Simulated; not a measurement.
# Cu in [Ar] 3d10 4s1: an all-electron calculation

What are the levels of neutral copper, how large are its shells, and how does its energy divide?

The numbers are computed with a radial shooting solver on a logarithmic mesh, Libxc functionals (non-relativistic Kohn-Sham, TPSS, spin-polarised, spherical densities, point nucleus; open shells are filled with parallel spins first), except any that are marked as measured or tabulated.

## 1. Starting point

| Property | Result |
| --- | --- |
| element | copper (Z = 29) |
| charge | 0 |
| electrons | 29 |
| configuration | [Ar] 3d10 4s1 |

The outer shells:

Cu
```
[Ar] core
3d [↑↓][↑↓][↑↓][↑↓][↑↓]
4s [↑ ]
```

## 2. Self-consistent calculation

The run's settings:

```text
Z 29
configuration [Ar] 3d10 4s1
relativity non-relativistic
functional tpss,tpss
spin polarised
nucleus point
```

Launch:

```
> python run_ks.py task.json out
```

This one command runs every case of the session in turn.

Q: Predict the outcome of this run.

As calculated:

| quantity | value |
| --- | --- |
| total energy | -1640.56820 hartree |
| exchange-correlation share of it | 4.10 % |
| −T/E | 0.9993 |
| highest occupied level | 4s up, -4.798 eV |
| most extended occupied level | 4s up, <r> = 2.94 bohr |
| radius at density 0.001 e/bohr³ | 4.10 bohr |
| maxima of the radial density | 3 |
| ionisation energy, NIST | 7.726 (exp.) eV |

What this shows: The radial density shows 3 maxima for 4 occupied principal shells; where shells overlap, one shows as a shoulder or not at all. The ratio −T/E is 0.9993; for a non-relativistic Coulomb system it is 1 up to the kinetic part of correlation. The top level binds by 4.798 eV, 62 % of the NIST ionisation energy of 7.726 eV; the potential of a semilocal functional falls off too fast, so its top eigenvalue is too shallow. 

**Sources of the measured values.**

From NIST: ionisation energy of Cu 7.72638 eV.

Run time: the run behind this took 0.25 s on one thread (processor not recorded).
